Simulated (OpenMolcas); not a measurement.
# Pd⁵⁺ among point charges: CASSCF and CASPT2 levels and susceptibility

Aim: the splitting of the states of Pd⁵⁺ in the field of 6 point charges, its lowest levels with spin-orbit coupling and its magnetic susceptibility.

Method: state-averaged CASSCF and CASPT2, spin-orbit coupling by RASSI with atomic mean-field integrals. Code: OpenMolcas 26.06.

### Step 1. The atom as given

* Species: Pd⁵⁺ (palladium, Z = 46, 41 electrons)
* Basis: ANO-RCC-VDZP [6s5p3d1f], 43 functions
* Scalar Hamiltonian: DKH2, point nucleus
* Inactive shells: 1s 2s 2p 3s 3p 3d 4s 4p
* Active space: 5 electrons in 5 orbitals (4d)
* Some configurations of this space: 4d⁵
* Orbitals: optimised for each spin and parity, averaged over all roots

The outer shells:

4d5
```
4d [↑ ][↑ ][↑ ][↑ ][↑ ]
```

The ion sits among 6 point charges of -1.7 e arranged as a tetragonal octahedron (D4h), 2.28 Å from the ion, with the axial distance 2.713 Å.

The work runs as a chain of OpenMolcas steps in one folder; each step below is one input file. Labels, J, g values, rates, χT and fits are worked out afterwards by a script from the matrices that RASSI stores. The input lists half of the charges; inversion (Group=XYZ) makes the rest.

### Step 2. Basis and integrals

The input, a.inp:

```
&GATEWAY
Coord
1

Pd 0.0 0.0 0.0
Basis=ANO-RCC-VDZP
Group=XYZ
NoMove
AngMom=0.0 0.0 0.0
AMFI
XField
3 Angstrom 0
2.280000 0.000000 0.000000 -1.700000
0.000000 2.280000 0.000000 -1.700000
0.000000 0.000000 2.713200 -1.700000
&SEWARD
```

Launch:

```bash
$ OMP_NUM_THREADS=1 MOLCAS_MEM=1689 MOLCAS_PROJECT=a pymolcas a.inp > a.log
```

What it wrote:

```text
Basis set label: PD.ANO-RCC...6S5P3D1F.

      Electronic valence basis set:
      ------------------
      Associated Effective Charge  46.000000 au
      Associated Actual Charge     46.000000 au
      Nuclear Model: Point charge

      Shell  nPrim  nBasis  Cartesian Spherical Contaminant
         s      21       6        X
         p      18       5        X
         d      13       3                 X
         f       6       1                 X
                  Relativistic Douglas-Kroll-Hess integrals:
                    - DKH order of Hamiltonian: 2
                    - DKH order of Properties : 0
                  Atomic mean-field integrals
```

### Step 3. Reference wave functions, sextets of even parity, 1 root

The input, a.inp:

```
&RASSCF
FileOrb=start.orb
Symmetry=1
Spin=6
nActEl=5 0 0
Inactive=9 9
Ras2=5 0
CIRoot=1 1 1
SDav=1
CIMx=300
Iter=120 100
PrWF=0.3
OrbListing=Nothing
MaxOrb=0
>>> COPY $Project.JobIph JOB001
```

start.orb holds the contracted functions of the basis, ordered by shell, or the orbitals of the step before.

What it wrote:

```text
Wave function specifications:
      -----------------------------

      Number of closed shell electrons          36
      Number of electrons in active shells       5
      Max number of holes in RAS1 space          0
      Max nr of electrons in RAS3 space          0
      Number of inactive orbitals               18
      Number of active orbitals                  5
      Number of secondary orbitals              20
      Spin quantum number                      2.5
      State symmetry                             1
Orbital specifications:
      -----------------------

      Symmetry species                           1   2
                                                ag  au
      Frozen orbitals                            0   0
      Inactive orbitals                          9   9
      Active orbitals                            5   0
      RAS1 orbitals                              0   0
      RAS2 orbitals                              5   0
      RAS3 orbitals                              0   0
      Secondary orbitals                         7  13
      Deleted orbitals                           0   0
      Number of basis functions                 21  22
      Number of CSFs                             1
      Number of root(s) required                 1
      Iter CI   SX   CI       RASSCF       Energy    max ROT     max BLB   max BLB  Level Ln srch  Step   QN
          iter iter root      energy       change     param      element    value   shift minimum  type update
 Nr of preliminary CI iterations:   1
      Total energies have been shifted. Add                -5000.00 au
        1   1    7    1   -46.01354899    0.00E+00   2.50E-01*   8  11 2  7.52E-01*  0.00   0.00    SX    NO
        2   1    7    1   -47.09961890   -1.09E+00*  4.44E-02    9  15 2  1.82E-01*  0.00   0.00    SX    NO
        3   1    6    1   -47.12986017   -3.02E-02* -2.10E-03    9  15 2  2.53E-02*  0.00   0.00    SX    NO
        4   1    5    1   -47.13010822   -2.48E-04*  1.08E-03   11  18 1  1.83E-03*  0.00   0.00    SX    NO
        5   1    5    1   -47.13011676   -8.54E-06*  1.91E-04    9  15 2  8.83E-04*  0.00   0.79    QN   YES
        6   1    4    1   -47.13011750   -7.34E-07*  3.79E-06    9  12 2 -3.11E-05   0.00   1.01    QN   YES
        7   1    3    1   -47.13011750   -4.62E-10  -2.88E-07    9  12 2 -2.08E-06   0.00   1.05    QN   YES
      Convergence after  7 iterations
        8   1    3    1   -47.13011750    1.82E-12  -2.88E-07    9  12 2 -9.21E-08   0.00   1.05    QN   YES
      Natural orbitals and occupation numbers for root  1
      sym 1:   1.000000   1.000000   1.000000   1.000000   1.000000
::    RASSCF root number  1 Total energy:  -5047.13011750
```

### Step 4. CASSCF: quartets of even parity, 24 roots

The input, a.inp:

```
&RASSCF
FileOrb=start.orb
Symmetry=1
Spin=4
nActEl=5 0 0
Inactive=9 9
Ras2=5 0
CIRoot=24 24 1
SDav=24
CIMx=300
Iter=120 100
PrWF=0.3
OrbListing=Nothing
MaxOrb=0
>>> COPY $Project.JobIph JOB002
```

What it wrote, shortened:

```text
[...]
      Number of active orbitals                  5
[...]
      Spin quantum number                      1.5
[...]
      Active orbitals                            5   0
[...]
      Number of CSFs                            24
      Number of root(s) required                24
[...]
      Convergence after  7 iterations
[...]
      Natural orbitals and occupation numbers for root  1
      sym 1:   0.995362   1.420417   1.019606   0.579372   0.985243
      Natural orbitals and occupation numbers for root  2
      sym 1:   1.420417   1.019606   0.985243   0.995362   0.579372
      Natural orbitals and occupation numbers for root  3
      sym 1:   1.532953   1.000000   1.000000   1.000000   0.467047
::    RASSCF root number  1 Total energy:  -5046.98271667
::    RASSCF root number  2 Total energy:  -5046.98271667
::    RASSCF root number  3 Total energy:  -5046.98189390
[...]
::    RASSCF root number 21 Total energy:  -5046.87911778
::    RASSCF root number 22 Total energy:  -5046.87589007
::    RASSCF root number 23 Total energy:  -5046.87589007
::    RASSCF root number 24 Total energy:  -5046.87545334
```

### Step 5. CASSCF: doublets of even parity, 75 roots

The input, a.inp:

```
&RASSCF
FileOrb=start.orb
Symmetry=1
Spin=2
nActEl=5 0 0
Inactive=9 9
Ras2=5 0
CIRoot=75 75 1
SDav=75
CIMx=300
Iter=120 100
PrWF=0.3
OrbListing=Nothing
MaxOrb=0
>>> COPY $Project.JobIph JOB003
```

What it wrote, shortened:

```text
[...]
      Number of active orbitals                  5
[...]
      Spin quantum number                      0.5
[...]
      Active orbitals                            5   0
[...]
      Number of CSFs                            75
      Number of root(s) required                75
[...]
      Convergence after  6 iterations
[...]
      Natural orbitals and occupation numbers for root  1
      sym 1:   1.320731   1.064559   0.684247   1.320731   0.609732
      Natural orbitals and occupation numbers for root  2
      sym 1:   1.241519   0.599090   1.164029   1.131943   0.863418
      Natural orbitals and occupation numbers for root  3
      sym 1:   1.164029   1.241519   1.131943   0.863418   0.599090
::    RASSCF root number  1 Total energy:  -5046.91783837
::    RASSCF root number  2 Total energy:  -5046.91709691
::    RASSCF root number  3 Total energy:  -5046.91709691
[...]
::    RASSCF root number 27 Total energy:  -5046.87055348
::    RASSCF root number 28 Total energy:  -5046.87055348
::    RASSCF root number 29 Total energy:  -5046.86903755
::    RASSCF root number 30 Total energy:  -5046.86872010
```

### Step 6. RASSI: spin-orbit coupling between the states

The input, a.inp:

```
&RASSI
NrOfJobIphs=3 1 24 75
1
1 2 3 4 5 6 7 8 9 10 11 12 13 14 15 16 17 18 19 20 21 22 23 24
1 2 3 4 5 6 7 8 9 10 11 12 13 14 15 16 17 18 19 20 21 22 23 24 25 26 27
28 29 30 31 32 33 34 35 36 37 38 39 40 41 42 43 44 45 46 47 48 49 50 51
52 53 54 55 56 57 58 59 60 61 62 63 64 65 66 67 68 69 70 71 72 73 74 75
IphNames
JOB001
JOB002
JOB003
EJob
SpinOrbit
DIPRint=1.0
SOCoupling=1000.0
Subsets=2
Property=9
'ANGMOM' 1 'ANGMOM' 2 'ANGMOM' 3 'MLTPL  1' 1 'MLTPL  1' 2 'MLTPL  1' 3
'AMFI' 1 'AMFI' 2 'AMFI' 3
SOProperty=3
'ANGMOM' 1 'ANGMOM' 2 'ANGMOM' 3
```

What it wrote:

```text
SPIN-FREE ENERGIES:
  (Shifted by EMIN (a.u.) =      -5047.1301174988)

 SF State       Relative EMIN(au)   Rel lowest level(eV)    D:o, cm**(-1)      L_eff

     1             0.0000000000        0.0000000000              0.0000         0.0
     2             0.1474008284        4.0109808746          32350.7425         3.9
     3             0.1474008284        4.0109808746          32350.7425         3.9
     4             0.1482236020        4.0333696837          32531.3204         3.8
     5             0.1492899951        4.0623877188          32765.3666         4.0
     6             0.1497382543        4.0745854744          32863.7482         4.0
     7             0.1497382543        4.0745854744          32863.7482         4.0
     8             0.1502310068        4.0879939513          32971.8948         4.0
     9             0.1505002568        4.0953206166          33030.9884         4.0
    10             0.1510358774        4.1098955983          33148.5435         4.0
    11             0.1722795052        4.6879641596          37810.9809         1.6
    12             0.1722795052        4.6879641596          37810.9809         1.6
    13             0.1790658515        4.8726300483          39300.4117         1.4
    14             0.1825909059        4.9685516653          40074.0718         2.0
    15             0.1842689137        5.0142125837          40442.3519         2.0
    16             0.1857157739        5.0535836557          40759.9010         2.0
    17             0.1884276918        5.1273787020          41355.0982         1.8
    18             0.1884276918        5.1273787020          41355.0982         1.8
    26             0.2122791287        5.7764093642          46589.8835         5.9
    27             0.2130205912        5.7965855855          46752.6157         5.9
    28             0.2130205912        5.7965855855          46752.6157         5.9
    29             0.2142121149        5.8290085972          47014.1250         5.9
    30             0.2143443504        5.8326069092          47043.1473         5.9
    31             0.2147573498        5.8438451950          47133.7902         5.9
    32             0.2147573498        5.8438451950          47133.7902         5.9
    33             0.2147744105        5.8443094388          47137.5346         6.0
    34             0.2151899676        5.8556173254          47228.7388         5.9
    35             0.2154500434        5.8626943474          47285.8188         6.0
    36             0.2154500434        5.8626943474          47285.8188         6.0
    37             0.2154962937        5.8639528828          47295.9696         6.0
    38             0.2158979652        5.8748829205          47384.1263         6.0
    39             0.2373577035        6.4588321471          52093.9945         2.7
    40             0.2409243998        6.5558868991          52876.7938         2.5
    41             0.2409243998        6.5558868991          52876.7938         2.5
    42             0.2440982215        6.6422509863          53573.3672         2.4
    43             0.2442777500        6.6471362054          53612.7691         2.3
    44             0.2494499827        6.7878798283          54747.9430         3.2
    45             0.2495827907        6.7914937179          54777.0910         3.1
    46             0.2495827907        6.7914937179          54777.0910         3.1
    19             0.2500588790        6.8044487408          54881.5803         3.0
Eigenvalues of complex Hamiltonian:
   -----------------------------------
  (Shifted by EMIN (a.u.) =      -5047.1301174988)

 SO State       Relative EMIN(au)   Rel lowest level(eV)    D:o, cm**(-1)     J-value

     1            -0.0025038575        0.0000000000              0.0000         2.5
     2            -0.0025038575        0.0000000000              0.0000         2.5
     3            -0.0024939908        0.0002684862              2.1655         2.1
     4            -0.0024939908        0.0002684862              2.1655         2.1
     5            -0.0024737278        0.0008198707              6.6127         1.2
     6            -0.0024737278        0.0008198707              6.6127         1.2
     7             0.1413894432        3.9155361822          31580.9291         2.7
     8             0.1413894432        3.9155361822          31580.9291         2.7
     9             0.1425330445        3.9466551606          31831.9206         3.0
    10             0.1425330445        3.9466551606          31831.9206         3.0
    11             0.1440623821        3.9882705548          32167.5714         3.0
    12             0.1440623821        3.9882705548          32167.5714         3.0
    13             0.1441559549        3.9908168015          32188.1083         3.8
    14             0.1441559549        3.9908168015          32188.1083         3.8
    15             0.1444309311        3.9982992842          32248.4586         2.3
    16             0.1444309311        3.9982992842          32248.4586         2.3
    17             0.1448120517        4.0086701054          32332.1049         3.2
    18             0.1448120517        4.0086701054          32332.1049         3.2
    19             0.1455242189        4.0280491612          32488.4075         3.3
    20             0.1455242189        4.0280491612          32488.4075         3.3
    21             0.1467061433        4.0602109637          32747.8099         2.8
    22             0.1467061433        4.0602109637          32747.8099         2.8
    23             0.1470349195        4.0691574181          32819.9679         3.9
    24             0.1470349195        4.0691574181          32819.9679         3.9
    25             0.1472590892        4.0752573881          32869.1675         3.7
    26             0.1472590892        4.0752573881          32869.1675         3.7
    27             0.1476758216        4.0865972542          32960.6297         4.0
    28             0.1476758216        4.0865972542          32960.6297         4.0
    29             0.1477404168        4.0883549798          32974.8067         4.3
    30             0.1477404168        4.0883549798          32974.8067         4.3
    31             0.1477810117        4.0894596212          32983.7163         3.9
    32             0.1477810117        4.0894596212          32983.7163         3.9
    33             0.1481472524        4.0994255390          33064.0968         4.3
    34             0.1481472524        4.0994255390          33064.0968         4.3
    35             0.1481604644        4.0997850574          33066.9965         3.3
    36             0.1481604644        4.0997850574          33066.9965         3.3
    37             0.1486062729        4.1119161236          33164.8402         4.3
    38             0.1486062729        4.1119161236          33164.8402         4.3
    39             0.1489235371        4.1205493236          33234.4716         3.4
    40             0.1489235371        4.1205493236          33234.4716         3.4
    41             0.1497180826        4.1421700057          33408.8542         2.0
Weights of the five most important spin-orbit-free states for each spin-orbit state.

 SO State  Total energy (au)           Spin-free states, spin, and weights
 -------------------------------------------------------------------------------------------------------
    1        -0.002504       1 2.5  0.9855   13 1.5  0.0075   11 1.5  0.0021   12 1.5  0.0021    4 1.5  0.0010
    2        -0.002504       1 2.5  0.9855   13 1.5  0.0075   11 1.5  0.0021   12 1.5  0.0021    4 1.5  0.0010
    3        -0.002494       1 2.5  0.9857   13 1.5  0.0050   12 1.5  0.0028   11 1.5  0.0028   18 1.5  0.0011
    4        -0.002494       1 2.5  0.9857   13 1.5  0.0050   12 1.5  0.0028   11 1.5  0.0028   18 1.5  0.0011
    5        -0.002474       1 2.5  0.9859   11 1.5  0.0042   12 1.5  0.0042   17 1.5  0.0022   18 1.5  0.0022
    6        -0.002474       1 2.5  0.9859   12 1.5  0.0042   11 1.5  0.0042   18 1.5  0.0022   17 1.5  0.0022
    7         0.141389       3 1.5  0.3368    2 1.5  0.3368    4 1.5  0.0804    7 1.5  0.0491    6 1.5  0.0491
    8         0.141389       3 1.5  0.3368    2 1.5  0.3368    4 1.5  0.0804    6 1.5  0.0491    7 1.5  0.0491
    9         0.142533       2 1.5  0.1841    3 1.5  0.1841    4 1.5  0.1556    6 1.5  0.0832    7 1.5  0.0832
   10         0.142533       2 1.5  0.1841    3 1.5  0.1841    4 1.5  0.1556    6 1.5  0.0832    7 1.5  0.0832
   11         0.144062       4 1.5  0.4181    3 1.5  0.2063    2 1.5  0.2063    7 1.5  0.0353    6 1.5  0.0353
   12         0.144062       4 1.5  0.4181    3 1.5  0.2063    2 1.5  0.2063    7 1.5  0.0353    6 1.5  0.0353
```

These steps: 14 s of run time, 1 thread of AMD EPYC 9R45 (Zen 5), shared host.

States without spin-orbit coupling:

| state | degeneracy | E (cm-1) | free-ion L (%) |
| --- | --- | --- | --- |
| 6A1 | 1 | 0 | S (100) |
| 4E | 2 | 32351 | G (94) |
| 4A2 | 1 | 32531 | G (91) |
| 4B1 | 1 | 32765 | G (99) |
| 4E | 2 | 32864 | G (98) |
| 4B2 | 1 | 32972 | G (100) |
| 4A1 | 1 | 33031 | G (100) |
| 4A1 | 1 | 33149 | G (100) |
| 4E | 2 | 37811 | P (63) |
| 4A2 | 1 | 39300 | P (91) |
| 4B1 | 1 | 40074 | D (96) |
| 4B2 | 1 | 40442 | D (99) |
| 4A1 | 1 | 40760 | D (100) |
| 4E | 2 | 41355 | D (66) |
| 2B2 | 1 | 46590 | I (93) |
| 2E | 2 | 46753 | I (94) |
| 2A2 | 1 | 47014 | I (96) |
| 2B1 | 1 | 47043 | I (96) |
| 2E | 2 | 47134 | I (98) |
| 2A1 | 1 | 47138 | I (99) |
| 2B2 | 1 | 47229 | I (97) |
| 2E | 2 | 47286 | I (98) |
| 2B1 | 1 | 47296 | I (99) |
| 2A1 | 1 | 47384 | I (100) |

With spin-orbit coupling:

```tsv
E (cm-1)	Degeneracy	Label	2S+1	g
0.0	2	E1/2	6	2.00 5.99 5.99
2.2	2	E3/2	6	0.16 0.16 5.98
6.6	2	E3/2	6	0.16 0.16 9.98
31581	2	E3/2	4	0.53 2.38 2.38
31832	2	E1/2	4	2.63 2.63 3.41
32168	2	E3/2	4	0.18 2.59 2.59
32188	2	E1/2	4	0.15 0.15 3.43
32248	2	E3/2	4	1.21 1.21 1.69
32332	2	E1/2	4	0.70 0.83 0.83
32488	2	E3/2	4	0.59 0.59 1.69
32748	2	E1/2	4	1.00 1.00 1.20
32820	2	E3/2	4	1.38 1.38 2.05
32869	2	E1/2	4	0.13 0.84 0.84
32961	2	E3/2	4	0.59 3.18 3.18
32975	2	E1/2	4	0.57 2.11 2.11
32984	2	E3/2	4	0.27 0.27 1.12
33064	2	E1/2	4	0.45 0.45 2.53
33067	2	E3/2	4	0.22 0.22 2.41
33165	2	E3/2	4	0.06 0.06 5.36
33234	2	E1/2	4	0.91 0.91 9.04
33409	2	E1/2	4	3.24 3.24 5.87
35364	2	E1/2	4	1.89 4.39 4.39
36022	2	E1/2	4	1.84 3.42 3.42
36078	2	E3/2	4	0.46 0.46 3.92
```

The table of states holds 24 of 76 computed; the rest, higher up, is left out. Principal g values are given for doublets only; a zero marks a field direction without first-order Zeeman splitting.

Powder χT (cm³ K/mol): 3.94 at 2 K, 4.25 at 5 K, 4.33 at 10 K, 4.35 at 20 K, 4.36 at 50 K, 4.36 at 100 K, 4.36 at 150 K, 4.36 at 200 K, 4.36 at 250 K, 4.36 at 300 K.

(Continued in part 2 of 2.)
